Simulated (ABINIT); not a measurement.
Wanted: the native input for an ABINIT 10.8.3 (patched build) run.

| Item | Value |
| --- | --- |
| Task | single point |
| Functional | PBE |
| Potentials or basis | JTH PAW PBE v2.0 |
| Cutoff | 599 eV |
| k mesh | 11 × 11 × 11 |
| Occupations | fermi-dirac, width 0.05 eV |
| Spin | no spin polarisation |
| Fine-grid cutoff | 1197.3 eV |

Crystal: Ge2W.

```xyz
3
Lattice="-1.6600 1.6600 4.0960 1.6600 -1.6600 4.0960 1.6600 1.6600 -4.0960" Properties=species:S:1:pos:R:3 pbc="T T T"
W     0.0144    0.0423   -0.0242
Ge   -0.0135    0.0073    5.4369
Ge    0.0128   -0.0004    2.6902
```

The cell isn't the ideal one: atoms moved at random, drawn with an rms of 0.05 Å.

One way to write it, as run:

run.abi

```
# Pseudopotentials
pp_dirpath "./"
pseudos "W.GGA_PBE-JTH.xml, Ge.GGA_PBE-JTH.xml"

# Structure
acell 8.9215121144 8.9215121144 8.9215121144
rprim
    -0.3516158838     0.3516158838     0.8676016024
     0.3516158838    -0.3516158838     0.8676016024
     0.3516158838     0.3516158838    -0.8676016024
ntypat 2
znucl 74 32
natom 3
typat 1 2 2
xcart
     0.0271659469     0.0798791768    -0.0457452806
    -0.0254374900     0.0138119705    10.2741655536
     0.0241168360    -0.0007779625     5.0837790755
chkprim 0
chksymtnons 0
tolsym 1.0e-6

# Plane-wave basis
ecut 22.0
pawecutdg 44.0
pawxcdev 0

# k points
kptopt 1
ngkpt 11 11 11
nshiftk 1
shiftk 0.0 0.0 0.0

# Exchange and correlation
ixc 11

# Bands and occupations
nband 26
occopt 3
tsmear 0.05 eV

# SCF cycle
nstep 100
tolvrs 1.0e-9

# Output
iomode 3
prtwf 0
prtden 0
prteig 0
prtebands 0
```

Potentials or basis: JTH PAW PBE v2.0.

Command:

```bash
$ mpirun --bind-to none -np 4 abinit run.abi > log 2>&1
```

It gave:

```
Pressure                                              : 4.0 GPa
Largest force                                         : 0.796 eV/Å
Band gap on the k mesh                                : none (metal or under the smearing width)
Valence electrons inside the program's atomic spheres : W 11.69; Ge 12.45
```


The PBE single point behind this (3 atoms in its input) took 12 min of wall time on 4 MPI ranks of Arm Neoverse V2. The host was shared, so the time is rough.
